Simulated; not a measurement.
# BH₃Br (doublet): the correlation ladder at distance B1–H4 along a hydrogen transfer = 2.007 Å, cc-pVDZ, part 2 of 2

Gaussian basis; cc-pVDZ, core rule «outside noble gas», up to 15 orbitals frozen. The steps go on from the part before.

### 8 CCSDT(Q) on UHF

File in.yaml:

```yaml
crystal:
  periodic: [false, false, false]
  atoms:
    - {symbol: B, position_ang: [-3.023725, 0.000000, 0.000000]}
    - {symbol: H, position_ang: [-3.620459, 1.033571, 0.000000]}
    - {symbol: H, position_ang: [-3.620459, -1.033571, 0.000000]}
    - {symbol: H, position_ang: [-1.016725, 0.000000, 0.000000]}
    - {symbol: Br, position_ang: [0.513275, 0.000000, 0.000000]}
basis:
  gaussian: {orbitals: cc-pVDZ}
magnetization: {spin_polarized: true, initial_magnetization: 1}
correlation: {method: ccsdt_q, electrons: outside_noble_gas}
```

Run with:

```bash
> dft run in.yaml --threads 1 --pin off --events-out ev --progress --plain --max-ram 2393MiB
```

The log of the run, cut to the lines that bear on the results:

```text
Functional definition: HF
  name "HF"
  cite "Fock, Z. Phys. 61, 126 (1930) doi:10.1007/BF01340294"
  parent pbe
[...]
1042 factors; integrals over basis functions are off by at most 1.8e-7 eV
[...]
mean field -70714.67835753 eV, -2598.7164975088 hartree, gradient 2.8e-6 eV, S^2 0.764009; 9 other end points of the search recorded, 0 dependent functions left out
determinant -70714.67835753 eV, -2598.7164975088 hartree, with singles and doubles -70721.00329122 eV, -2598.9489345346 hartree
determinant -70712.72841250 eV, -2598.6448383505 hartree, with singles and doubles -70719.24082857 eV, -2598.8841652268 hartree
determinant -70709.44355851 eV, -2598.5241221928 hartree, with singles and doubles -70715.55825369 eV, -2598.7488330963 hartree
determinant -70709.30137235 eV, -2598.5188969481 hartree, with singles and doubles -70715.46002964 eV, -2598.7452234290 hartree
15 core orbitals not correlated: weight in the atoms' cores, before any rotation towards them, 1.000 or more for the frozen orbitals, at most 0.000 for the correlated occupied ones
reference -70714.67835753 eV, -2598.7164975088 hartree; 7, 6 occupied and 34, 35 virtual orbitals, 1042 factors
second order -5.37361611 eV of doubles, -0.00000000 eV of singles
cycle   1  -6.07418278 eV  change   -7.0e-1 eV  update   6.3e-2
[...]
cycle  16  -6.45002850 eV  change   -4.3e-7 eV  update   7.8e-7
perturbative correction -0.00818634 eV, -0.0003008424 hartree
Total energy: -70721.13657237 eV, -2598.9538325265 hartree
```

Run time: 28 s. Hardware: 1 thread of Intel Xeon 6975P-C, shared host; peak memory 0.57 GiB.

From the report: ⟨S²⟩ of the determinant 0.764 (pure doublet: 0.75); correlation -6.4582 eV; T1 0.010; largest double amplitude 0.06.

### 9 CASSCF and MRCISD+Q, 3 electrons in 3 orbitals

in.yaml: that of step 8 with these lines changed.

```diff
@@ -10,3 +10,3 @@
   gaussian: {orbitals: cc-pVDZ}
-magnetization: {spin_polarized: true, initial_magnetization: 1}
-correlation: {method: ccsdt_q, electrons: outside_noble_gas}
+magnetization: {spin_polarized: false, initial_magnetization: 1}
+correlation: {method: fic_mrcisd_q, electrons: outside_noble_gas, active_space: {window: {electrons: 3, orbitals: 3}}}
```

Launched as before.

The log of the run, cut to the lines that bear on the results:

```text
Functional definition: HF
  name "HF"
  cite "Fock, Z. Phys. 61, 126 (1930) doi:10.1007/BF01340294"
  parent pbe
[...]
579 factors; integrals over basis functions are off by at most 1.5e-3 eV
[...]
mean field -70714.60748131 eV, -2598.7138928558 hartree, gradient 3.0e-6 eV, S^2 0.750000; 0 other end points of the search recorded, 0 dependent functions left out
reference -70714.60748131 eV, -2598.7138928558 hartree; 22, 21 occupied and 34, 35 virtual orbitals, 579 factors
state -70715.12295991 eV, -2598.7328363447 hartree
contracted CI cycle   1: correlation 0.00000000 eV, 0.0000000000 hartree, residual 1.89e1 eV
contracted CI cycle   2: correlation -5.36006724 eV, -0.1969788379 hartree, residual 2.60e0 eV
contracted CI cycle   3: correlation -5.47266120 eV, -0.2011165897 hartree, residual 5.91e-1 eV
contracted CI cycle   4: correlation -5.47869300 eV, -0.2013382542 hartree, residual 1.61e-1 eV
contracted CI cycle   5: correlation -5.47921148 eV, -0.2013573080 hartree, residual 5.28e-2 eV
contracted CI cycle   6: correlation -5.47926879 eV, -0.2013594139 hartree, residual 1.65e-2 eV
contracted CI cycle   7: correlation -5.47927400 eV, -0.2013596055 hartree, residual 4.94e-3 eV
contracted CI cycle   8: correlation -5.47927442 eV, -0.2013596210 hartree, residual 1.35e-3 eV
state -70715.12295991 eV, -2598.7328363447 hartree; corrected -70721.11248106 eV, -2598.9529471873 hartree
Total energy: -70721.11248106 eV, -2598.9529471873 hartree
```

Wall time 1.3 s (1 thread of Intel Xeon 6975P-C, shared host).

From the report: 9 determinants; active occupations 1.96, 1.00, 0.03.

### 10 CASSCF and NEVPT2, 3 electrons in 3 orbitals

in.yaml: that of step 9 with these lines changed.

```diff
@@ -11,2 +11,2 @@
 magnetization: {spin_polarized: false, initial_magnetization: 1}
-correlation: {method: fic_mrcisd_q, electrons: outside_noble_gas, active_space: {window: {electrons: 3, orbitals: 3}}}
+correlation: {method: sc_nevpt2, electrons: outside_noble_gas, active_space: {window: {electrons: 3, orbitals: 3}}}
```

The command is unchanged.

The log of the run:

```text
Functional definition: HF
  name "HF"
  cite "Fock, Z. Phys. 61, 126 (1930) doi:10.1007/BF01340294"
  parent pbe
  exchange = exact_x
  correlation = 0
579 factors; integrals over basis functions are off by at most 1.5e-3 eV
mean field evaluation 1: about -70713.3365 eV, gradient 1.3e1 eV
mean field evaluation 2: about -70713.3509 eV, gradient 1.3e1 eV
mean field evaluation 4: about -70714.5741 eV, gradient 1.7e0 eV
mean field evaluation 8: about -70714.6073 eV, gradient 1.1e-1 eV
mean field -70714.60748131 eV, -2598.7138928558 hartree, gradient 3.0e-6 eV, S^2 0.750000; 0 other end points of the search recorded, 0 dependent functions left out
reference -70714.60748131 eV, -2598.7138928558 hartree; 22, 21 occupied and 34, 35 virtual orbitals, 579 factors
state -70715.12295991 eV, -2598.7328363447 hartree
state -70715.12295991 eV, -2598.7328363447 hartree; corrected -70720.10460201 eV, -2598.9159083153 hartree
Total energy: -70720.10460201 eV, -2598.9159083153 hartree
```

It took 1.1 s on 1 thread of Intel Xeon 6975P-C, shared host.

From the report: 9 determinants; active occupations 1.96, 1.00, 0.03.

### 11 CASSCF and NEVPT2, 13 electrons in 11 orbitals

in.yaml: that of step 10 with these lines changed.

```diff
@@ -11,2 +11,2 @@
 magnetization: {spin_polarized: false, initial_magnetization: 1}
-correlation: {method: sc_nevpt2, electrons: outside_noble_gas, active_space: {window: {electrons: 3, orbitals: 3}}}
+correlation: {method: sc_nevpt2, electrons: outside_noble_gas, active_space: {window: {electrons: 13, orbitals: 11}, shells: [{species: B, l: s, shell: 2}, {species: B, l: p, shell: 2}, {species: Br, l: s, shell: 4}, {species: Br, l: p, shell: 4}, {species: H, l: s, shell: 1}]}}
```

Same command.

The log of the run:

```text
Functional definition: HF
  name "HF"
  cite "Fock, Z. Phys. 61, 126 (1930) doi:10.1007/BF01340294"
  parent pbe
  exchange = exact_x
  correlation = 0
1042 factors; integrals over basis functions are off by at most 1.8e-7 eV
mean field evaluation 1: about -70713.3354 eV, gradient 1.3e1 eV
mean field evaluation 2: about -70713.3504 eV, gradient 1.3e1 eV
mean field evaluation 4: about -70714.5738 eV, gradient 1.7e0 eV
mean field evaluation 8: about -70714.6074 eV, gradient 1.1e-1 eV
mean field -70714.60750587 eV, -2598.7138937582 hartree, gradient 1.5e-6 eV, S^2 0.750000; 0 other end points of the search recorded, 0 dependent functions left out
reference -70714.60750587 eV, -2598.7138937582 hartree; 22, 21 occupied and 34, 35 virtual orbitals, 1042 factors
state -70716.11894707 eV, -2598.7694381978 hartree
state -70716.11894707 eV, -2598.7694381978 hartree; corrected -70719.95345576 eV, -2598.9103537931 hartree
Total energy: -70719.95345576 eV, -2598.9103537931 hartree
Checks for a lower state left out: starts, orbital_swaps
```

Run time: 10 s. Hardware: 1 thread of Intel Xeon 6975P-C, shared host.

From the report: 38,280 determinants; active occupations 2.00, 2.00, 2.00, 1.98, 1.98, 1.97, 1.00, 0.04, 0.02, 0.02, 0.01.

### 12 How many determinants matter

Natural occupations of the CASSCF valence state about the gap (report; correlated orbitals 3 to 11): 1.999, 1.978, 1.977, 1.965, 1.002, 0.035, 0.017, 0.017, 0.010. The count of effectively unpaired electrons, Σ n²(2 − n)², is 1.02; a single determinant of this spin has 1.

### 13 All levels against the top one

The yardstick is UCCSDT(Q), where the cluster series has nearly closed. Rows without a time come out of other runs: HF, MP2 and CCSD of CCSD(T), CCSDT of CCSDT(Q), CASSCF and MRCISD of the multireference runs. The times of RCCSD(T), UCCSD(T) include forces.

Differences are taken before rounding.

| method | energy from the lowest RHF (meV) | from UCCSDT(Q) (meV) | time |
| --- | --- | --- | --- |
| RHF | 0.0 | +6529.1 |  |
| UHF | -70.9 | +6458.2 |  |
| RMP2 | -5445.7 | +1083.4 |  |
| UMP2 | -5444.4 | +1084.6 |  |
| CISD | -5897.3 | +631.8 | 2.2 s |
| RCCSD | -6394.4 | +134.7 |  |
| UCCSD | -6395.9 | +133.2 |  |
| RCCSD(T) | -6501.7 | +27.4 | 4.6 s |
| UCCSD(T) | -6501.8 | +27.3 | 6.5 s |
| BCCD(T) | -6501.6 | +27.5 | 2.2 s |
| RCCSDT | -6520.6 | +8.5 |  |
| UCCSDT | -6520.9 | +8.2 |  |
| RCCSDT(Q) | -6528.8 | +0.3 | 28 s |
| UCCSDT(Q) | -6529.1 | 0 | 28 s |
| CASSCF pair | -515.5 | +6013.6 |  |
| NEVPT2 pair | -5497.1 | +1032.0 | 1.1 s |
| MRCISD pair | -5994.8 | +534.3 |  |
| MRCISD+Q pair | -6505.0 | +24.1 | 1.3 s |
| CASSCF valence | -1511.5 | +5017.6 |  |
| NEVPT2 valence | -5346.0 | +1183.1 | 10 s |

Among the levels timed on like hardware and quicker than the yardstick, those that no quicker one beats, quickest first: NEVPT2 pair (1.1 s, +1032.0 meV); MRCISD+Q pair (1.3 s, +24.1 meV).

### 14 What came out

This closing draws on all 2 parts.

| quantity | value |
| --- | --- |
| UCCSDT(Q) below the RHF energy | -6.5291 eV |
| RMP2 from UCCSDT(Q) | +1083.4 meV |
| UMP2 from UCCSDT(Q) | +1084.6 meV |
| RCCSD from UCCSDT(Q) | +134.7 meV |
| RCCSD(T) from UCCSDT(Q) | +27.4 meV |
| UCCSD(T) from UCCSDT(Q) | +27.3 meV |
| RCCSDT(Q) from UCCSDT(Q) | +0.3 meV |
| NEVPT2 pair from UCCSDT(Q) | +1032.0 meV |
| MRCISD+Q pair from UCCSDT(Q) | +24.1 meV |
| NEVPT2 valence from UCCSDT(Q) | +1183.1 meV |
| levels within 1 kcal/mol (43 meV) | RCCSD(T), UCCSD(T), BCCD(T), RCCSDT, UCCSDT, RCCSDT(Q), MRCISD+Q pair |
| T1 diagnostic | 0.015 |
| effectively unpaired electrons | 1.02 |

**Reading.** RCCSD(T) misses by +27.4 meV, 0.4 % of the correlation energy. One determinant dominates. Of the multireference levels listed MRCISD+Q pair comes nearest in total energy (+24.1 meV), which doesn't show that its space is the better one. These misses are within one basis, not against nature; the frozen cores of restricted and unrestricted runs differ, which can shift their rows.

For cost: MRCISD+Q pair gets within 24.1 meV in 1.3 s, where UCCSDT(Q) took 28 s; the quickest level in the cost chart, NEVPT2 pair, takes 1.1 s and misses by 1032.0 meV.
